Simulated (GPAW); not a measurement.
# AgRh in GPAW: the effect of target pressure

AgRh:

```xyz
2
Lattice="2.7776 0.0000 0.0000 -1.3888 2.4055 0.0000 0.0000 0.0000 4.8086" Properties=species:S:1:pos:R:3 pbc="T T T"
Ag    0.0000    0.0000    2.4043
Rh    1.3888    0.8018    0.0000
```

The cell comes from a database or a generator and needn't be the stable form of this composition.

Alike in all runs:

```yaml
Program: GPAW 26.7.0
Task: relaxation of cell and atoms
Functional: PBEsol
Potentials_or_basis: PAW data sets generated in the run's folder for this functional
Cutoff: 600 eV
Basis: pw
k_mesh: 8 × 8 × 4
Occupations: fermi-dirac, width 0.05 eV
Spin: no spin polarisation
```

Each run relaxes the cell or the atoms first.

```csv
target pressure,target pressure,relaxed volume (Å³/atom)
0 GPa,-,?
2 GPa,2 GPa,14.95
5 GPa,5 GPa,14.73
10 GPa,10 GPa,14.40
20 GPa,20 GPa,13.86
30 GPa,30 GPa,13.42
```

What does the run with target pressure 0 GPa give?

Relaxed volume 15.11 Å³/atom.

Worked out: In Murnaghan's law V^(-B') rises as a straight line in P. The other rows fit best with B' = 5.1, V0 = 15.11 Å³/atom and B0 = 184 GPa, which gives 15.11 Å³/atom at 0 GPa, against the run's 15.11.

Caveats: the real-space grid changes only in steps as the cell moves; the volume moved by over 15 % at a fixed basis, so the end points are rough (some runs).

Run times: 6 timed runs behind this (PBEsol cell relaxation; inputs of 2 atoms) took 76 to 88 s of wall time each (median 85 s), on one thread of Arm Neoverse V2. The hosts were shared, so the times are rough.
